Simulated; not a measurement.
# BaC2: energies, forces and stress near the listed structure

How do energy, forces, pressure and gap of BaC2 change under random distortions, further strains and shifts, swapped elements, other functionals? Each case is one self-consistent run.

Computed with an electronic-structure code (DFT PBEsol, scalar-relativistic, plane waves, PAW, unless a step's input says otherwise).

**1. The structure to begin with**

Symmetry: I4/mmm, No. 139, tetragonal system. The conventional cell has a = 4.407 Å, b = 4.407 Å, c = 7.269 Å, α = 90.00°, β = 90.00°, γ = 90.00°. Ba (site symmetry 4/mmm) is surrounded by 10 C at 3.00 to 3.18 Å. C (site symmetry 4mm) has 1 C at 1.26 Å as nearest neighbours.

Structure file:

```xyz
3
Lattice="-2.2035 2.2035 3.6345 2.2035 -2.2035 3.6345 2.2035 2.2035 -3.6345" Properties=species:S:1:pos:R:3 pbc="T T T"
Ba    0.0000    0.0000    0.0000
C     0.0000    0.0000    4.2670
C     0.0000    0.0000    3.0020
```

The structure comes from the Materials Project (structure only).

**2. Another functional, on a distorted cell: LDA**

The change: strain xx, yy, zz, yz, xz, xy = +4.0, +4.0, +4.0, +0.0, +0.0, +0.0 %.

Input file input.yaml:

```yaml
crystal:
  lattice:
    - [-2.2910007837, 2.2910007837, 3.7787823721]
    - [2.2910007837, -2.2910007837, 3.7787823721]
    - [2.2910007837, 2.2910007837, -3.7787823721]
  atoms:
    - { symbol: Ba, position: [0.0, 0.0, 0.0] }
    - { symbol: C, position: [0.587008, 0.587008, 0.0] }
    - { symbol: C, position: [0.412992, 0.412992, 0.0] }
basis:
  ecutwfc: 420
kpoints:
  mp_grid: { grid: [10, 10, 10] }
hamiltonian:
  xc: lda
scf:
  occupations: { method: gaussian, width: 0.02 }
output:
  forces: true
  stress: true
  eigenvalues: true
```

Started as:

```bash
dft run input.yaml --threads 1 --pin off --max-ram 1331MiB --backend cpu --events-out ev --progress --plain --runs-dir out
```

The program printed (excerpt; [...] marks lines left out):

```text
Warning: RAYON_NUM_THREADS=1 ignored (pool sized by the plan → 1); use --threads N
[...]
Pseudopotentials: kind: paw
Pseudopotential: Ba, paw, valence charge 10, recommended cutoff 420 eV (normal), Ba.paw
Pseudopotential: C, paw, valence charge 4, recommended cutoff 420 eV (normal), C.paw
Functional definition: SPW92
[...]
Crystal: 3 atoms, lattice volume = 79.335 Å³
Basis set: ecut = 420 eV, 1565 PW (Γ)
Bands: 13, of which v1, the nominal top of the filled ones, is band 9 counted from 1 (8 counted from 0)
Symmetry: 16 space group operations
Space group: I4/mmm (ITA 139), of the structure as read, at distance tolerance 4.3e-5 Å
k-points: 102 of 1000
[...]
SCF iter   1: F=—  HF=-6264.486646 eV  |F-HF|=—  |Δ(HF+E_count)|=         —  Δρ=5.13e-3  dr2=2.32e-2  ethr=1.77e-3  ⟨swp⟩=7.9  Hψ=10318  notcnv=0
[...]
SCF iter   6: F=-6264.478143 eV  HF=-6264.478143 eV  |F-HF|=8.71e-9  |Δ(HF+E_count)|=   4.03e-7  Δρ=6.79e-6  dr2=2.17e-8  ethr=5.56e-10  ⟨swp⟩=4.5  Hψ=6632  notcnv=0
[...]
SCF converged after 6 iterations
Free energy (F): -6264.478143 eV
[...]
E sigma→0 (E₀):  -6264.478143 eV
Fermi energy:    4.201704 eV
[...]
--- Forces (eV/Å), atoms counted from 1 ---
  atom   1  Ba     0.00000000     0.00000000    -0.00000000
  atom   2  C      0.00000000     0.00000000    -3.41982757
  atom   3  C     -0.00000000     0.00000000     3.41982757
[...]
--- Stress (GPa, compression-positive) ---
       -5.884494       0.000000       0.000000
        0.000000      -5.884494       0.000000
        0.000000      -0.000000     -16.391131
  P = ⅓ Tr σ = -9.3867 GPa (-93.867 kbar)
--- Band table (eV; the first three rows and the last of 102) ---
  k-point 0: bands = ["-22.9942", "-8.0941", "-8.0163", "-8.0163", "-7.9502", "0.8293", "1.8940", "2.7231", "2.7231", "6.5630", "6.5630", "7.0531", "7.6659"]
[...]
```

Run time: 13 s. Hardware: 1 thread of an x86-64 CPU, shared host; peak memory 0.41 GiB.

**3. Random moves and strain, cell strained**

Against the listed cell: strain xx, yy, zz, yz, xz, xy = +5.9, +4.2, +2.1, +0.4, -0.7, -1.0 %; atoms moved by 0.10 Å root mean square, at most 0.14 Å.

Input file input.yaml:

```yaml
crystal:
  lattice:
    - [-2.3820004082, 2.3315614608, 3.7328839916]
    - [2.331771715, -2.3037212444, 3.6855523605]
    - [2.3373130023, 2.2590338385, -3.7160050208]
  atoms:
    - { symbol: Ba, position: [-0.0266013209, -0.0270596783, -0.0409934827] }
    - { symbol: C, position: [0.6050008596, 0.6050848161, 0.0203288283] }
    - { symbol: C, position: [0.4215981922, 0.4219748621, 0.0206623853] }
basis:
  ecutwfc: 420
kpoints:
  mp_grid: { grid: [10, 10, 10] }
hamiltonian:
  xc: pbesol
scf:
  occupations: { method: gaussian, width: 0.02 }
output:
  forces: true
  stress: true
  eigenvalues: true
  populations: true
```

Started as:

```bash
dft run input.yaml --threads 1 --pin off --max-ram 1331MiB --backend cpu --events-out ev --progress --plain --runs-dir out
```

The program printed (excerpt; [...] marks lines left out):

```text
Warning: RAYON_NUM_THREADS=1 ignored (pool sized by the plan → 1); use --threads N
[...]
Pseudopotentials: kind: paw
Pseudopotential: Ba, paw, valence charge 10, recommended cutoff 420 eV (normal), Ba.paw
Pseudopotential: C, paw, valence charge 4, recommended cutoff 420 eV (normal), C.paw
Functional definition: PBEsol
[...]
Crystal: 3 atoms, lattice volume = 79.491 Å³
Basis set: ecut = 420 eV, 1565 PW (Γ), exchange–correlation on 72×72×72 points (8 copies of the dense FFT grid, shifted against one another)
Bands: 13, of which v1, the nominal top of the filled ones, is band 9 counted from 1 (8 counted from 0)
Symmetry: 1 space group operations
Space group: P1 (ITA 1), of the structure as read, at distance tolerance 4.3e-5 Å
k-points: 504 of 1000 (time reversal used)
[...]
SCF converged after 6 iterations
Free energy (F): -6354.980773 eV
[...]
E sigma→0 (E₀):  -6354.980773 eV
Fermi energy:    4.384847 eV
[...]
--- Forces (eV/Å), atoms counted from 1 ---
  atom   1  Ba     0.10189379     0.10569343     0.11583179
  atom   2  C     -0.03932382    -0.05732025    -5.23054421
  atom   3  C     -0.06256829    -0.04837060     5.11474174
[...]
--- Stress (GPa, compression-positive) ---
       -4.784881       0.509115       0.184174
        0.509115      -4.133920      -0.154227
        0.184174      -0.154227     -18.582442
  P = ⅓ Tr σ = -9.1671 GPa (-91.671 kbar)
--- Band table (eV; the first three rows and the last of 504) ---
  k-point 0: bands = ["-22.7164", "-7.9838", "-7.7991", "-7.7285", "-7.5990", "0.6863", "2.0988", "2.9934", "3.0425", "6.5219", "6.7092", "7.4907", "7.7636"]
[...]
--- Löwdin populations: 3 sites ---
  site symbol       q [e]
     0     Ba      8.3834
     1      C      4.6941
     2      C      4.6900
  spilling = 0.012919 (of n_electrons = 18.000000)
```

Run time: 2.3 min. Hardware: 1 thread of an x86-64 CPU, shared host; peak memory 0.85 GiB.

By site:

| atom | Löwdin electrons |
| --- | --- |
| Ba1 | 8.38 |
| C2 | 4.69 |
| C3 | 4.69 |

The Löwdin counts miss 0.23 of the 18 electrons, which the atomic orbitals do not span, so they are no charges.

**4. A change within a subgroup**

What differs from the listed cell: strain xx, yy, zz, yz, xz, xy = +6.9, +6.9, -2.1, +0.0, +0.0, +0.0 %; atoms moved by 0.10 Å root mean square, at most 0.14 Å.

Input file input.yaml:

```yaml
crystal:
  lattice:
    - [-2.3562470405, 2.3562470405, 3.5592953398]
    - [2.3562470405, -2.3562470405, 3.5592953398]
    - [2.3562470405, 2.3562470405, -3.5592953398]
  atoms:
    - { symbol: Ba, position: [-0.018867141, -0.018867141, 0.0] }
    - { symbol: C, position: [0.5923295157, 0.5923295157, 0.0] }
    - { symbol: C, position: [0.4265376252, 0.4265376252, 0.0] }
basis:
  ecutwfc: 420
kpoints:
  mp_grid: { grid: [10, 10, 10] }
hamiltonian:
  xc: pbesol
scf:
  occupations: { method: gaussian, width: 0.02 }
output:
  forces: true
  stress: true
  eigenvalues: true
```

Started as:

```bash
dft run input.yaml --threads 1 --pin off --max-ram 1331MiB --backend cpu --events-out ev --progress --plain --runs-dir out
```

The program printed (excerpt; [...] marks lines left out):

```text
Warning: RAYON_NUM_THREADS=1 ignored (pool sized by the plan → 1); use --threads N
[...]
Pseudopotentials: kind: paw
Pseudopotential: Ba, paw, valence charge 10, recommended cutoff 420 eV (normal), Ba.paw
Pseudopotential: C, paw, valence charge 4, recommended cutoff 420 eV (normal), C.paw
Functional definition: PBEsol
[...]
Crystal: 3 atoms, lattice volume = 79.043 Å³
Basis set: ecut = 420 eV, 1523 PW (Γ), exchange–correlation on 72×72×72 points (8 copies of the dense FFT grid, shifted against one another)
Bands: 13, of which v1, the nominal top of the filled ones, is band 9 counted from 1 (8 counted from 0)
Symmetry: 8 space group operations
Space group: I4mm (ITA 107), of the structure as read, at distance tolerance 4.3e-5 Å
k-points: 102 of 1000 (time reversal used)
[...]
SCF iter   1: F=—  HF=-6354.870616 eV  |F-HF|=—  |Δ(HF+E_count)|=         —  Δρ=5.00e-3  dr2=3.06e-2  ethr=1.77e-3  ⟨swp⟩=8.6  Hψ=11165  notcnv=0
[...]
SCF iter   7: F=-6354.864491 eV  HF=-6354.864491 eV  |F-HF|=2.66e-8  |Δ(HF+E_count)|=   1.48e-7  Δρ=4.10e-6  dr2=1.20e-8  ethr=5.56e-10  ⟨swp⟩=4.4  Hψ=6583  notcnv=0
[...]
SCF converged after 7 iterations
Free energy (F): -6354.864491 eV
[...]
E sigma→0 (E₀):  -6354.864491 eV
Fermi energy:    4.634753 eV
[...]
--- Forces (eV/Å), atoms counted from 1 ---
  atom   1  Ba     0.00000000     0.00000000     0.58581696
  atom   2  C      0.00000000    -0.00000000     7.82260612
  atom   3  C     -0.00000000     0.00000000    -8.40833326
[...]
--- Stress (GPa, compression-positive) ---
       -5.636620      -0.000000      -0.000000
       -0.000000      -5.636620      -0.000000
       -0.000000      -0.000000      18.483354
  P = ⅓ Tr σ = 2.4034 GPa (24.034 kbar)
--- Band table (eV; the first three rows and the last of 102) ---
  k-point 0: bands = ["-22.7344", "-8.6162", "-7.8314", "-7.8314", "-7.7313", "1.5371", "2.1055", "2.4862", "2.4862", "7.0105", "7.0105", "7.6223", "7.6805"]
[...]
```

It took 23 s on 1 thread of an x86-64 CPU, shared host; peak memory 0.45 GiB.

**5. Substitution of an element, cell strained: Ba → Sr, first probe**

The change: Sr takes all sites of Ba, and lengths are scaled by 0.967 as a first guess of the size; strain xx, yy, zz, yz, xz, xy = +5.4, +5.4, +3.9, +0.0, +0.0, +0.0 %; atoms moved by 0.10 Å root mean square, at most 0.12 Å.

Input file input.yaml:

```yaml
crystal:
  lattice:
    - [-2.2469330656, 2.2469330656, 3.6533621587]
    - [2.2469330656, -2.2469330656, 3.6533621587]
    - [2.2469330656, 2.2469330656, -3.6533621587]
  atoms:
    - { symbol: Sr, position: [0.0, 0.0, 0.0] }
    - { symbol: C, position: [0.6038569095, 0.6038569095, 0.0] }
    - { symbol: C, position: [0.3961430905, 0.3961430905, 0.0] }
basis:
  ecutwfc: 420
kpoints:
  mp_grid: { grid: [6, 6, 6] }
hamiltonian:
  xc: pbesol
scf:
  occupations: { method: gaussian, width: 0.1 }
output:
  forces: true
  stress: true
  eigenvalues: true
```

Started as:

```bash
dft run input.yaml --threads 1 --pin off --max-ram 1331MiB --backend cpu --events-out ev --progress --plain --runs-dir out
```

The program printed (excerpt; [...] marks lines left out):

```text
[...]
SCF converged after 6 iterations
Free energy (F): -3983.333057 eV
[...]
E sigma→0 (E₀):  -3983.333057 eV
Fermi energy:    3.461632 eV
[...]
--- Forces (eV/Å), atoms counted from 1 ---
  atom   1  Sr     0.00000000     0.00000000    -0.00000000
  atom   2  C     -0.00000000     0.00000000    -8.68140135
  atom   3  C      0.00000000     0.00000000     8.68140135
[...]
--- Stress (GPa, compression-positive) ---
       -6.675541       0.000000      -0.000000
        0.000000      -6.675541      -0.000000
        0.000000       0.000000     -36.674837
  P = ⅓ Tr σ = -16.6753 GPa (-166.753 kbar)
--- Band table (eV; the first three rows and the last of 30) ---
  k-point 0: bands = ["-31.2179", "-13.1887", "-13.1887", "-13.1062", "-7.9539", "-0.6934", "1.1105", "2.6489", "2.6489", "5.5100", "5.5100", "6.8279", "7.1857"]
[...]
```

Wall time 4.4 s (1 thread of an x86-64 CPU, shared host); peak memory 0.35 GiB.

**6. One element swapped, cell strained: Ba → Sr**

input.yaml: that of step 5 with these lines changed.

```diff
@@ -12,3 +12,3 @@
 kpoints:
-  mp_grid: { grid: [6, 6, 6] }
+  mp_grid: { grid: [8, 8, 8] }
 hamiltonian:
@@ -16,3 +16,3 @@
 scf:
-  occupations: { method: gaussian, width: 0.1 }
+  occupations: { method: gaussian, width: 0.02 }
 output:
```

Started as:

```bash
dft run input.yaml --threads 1 --pin off --max-ram 1331MiB --backend cpu --events-out ev --progress --plain --runs-dir out
```

The program printed (excerpt; [...] marks lines left out):

```text
Warning: RAYON_NUM_THREADS=1 ignored (pool sized by the plan → 1); use --threads N
[...]
Pseudopotentials: kind: paw
Pseudopotential: Sr, paw, valence charge 10, recommended cutoff 420 eV (normal), Sr.paw
Pseudopotential: C, paw, valence charge 4, recommended cutoff 420 eV (normal), C.paw
Functional definition: PBEsol
[...]
Crystal: 3 atoms, lattice volume = 73.779 Å³
Basis set: ecut = 420 eV, 1453 PW (Γ), exchange–correlation on 72×72×72 points (8 copies of the dense FFT grid, shifted against one another)
Bands: 13, of which v1, the nominal top of the filled ones, is band 9 counted from 1 (8 counted from 0)
Symmetry: 16 space group operations
Space group: I4/mmm (ITA 139), of the structure as read, at distance tolerance 4.2e-5 Å
k-points: 59 of 512
[...]
SCF iter   1: F=—  HF=-3983.332865 eV  |F-HF|=—  |Δ(HF+E_count)|=         —  Δρ=3.05e-3  dr2=6.49e-3  ethr=1.77e-3  ⟨swp⟩=8.5  Hψ=5676  notcnv=0
[...]
SCF iter   6: F=-3983.333074 eV  HF=-3983.333074 eV  |F-HF|=2.18e-9  |Δ(HF+E_count)|=   4.07e-8  Δρ=1.90e-6  dr2=1.98e-9  ethr=3.59e-10  ⟨swp⟩=4.1  Hψ=3564  notcnv=0
[...]
SCF converged after 6 iterations
Free energy (F): -3983.333074 eV
[...]
E sigma→0 (E₀):  -3983.333074 eV
Fermi energy:    3.471345 eV
[...]
--- Forces (eV/Å), atoms counted from 1 ---
  atom   1  Sr     0.00000000     0.00000000     0.00000000
  atom   2  C     -0.00000000    -0.00000000    -8.68110766
  atom   3  C      0.00000000    -0.00000000     8.68110766
[...]
--- Stress (GPa, compression-positive) ---
       -6.676031       0.000000       0.000000
        0.000000      -6.676031       0.000000
        0.000000       0.000000     -36.674479
  P = ⅓ Tr σ = -16.6755 GPa (-166.755 kbar)
--- Band table (eV; the first three rows and the last of 59) ---
  k-point 0: bands = ["-31.2178", "-13.1887", "-13.1887", "-13.1062", "-7.9539", "-0.6934", "1.1104", "2.6489", "2.6489", "5.5100", "5.5100", "6.8279", "7.1857"]
[...]
```

It took 7.2 s on 1 thread of an x86-64 CPU, shared host; peak memory 0.38 GiB.

(Part 1 of 2 ends here.)
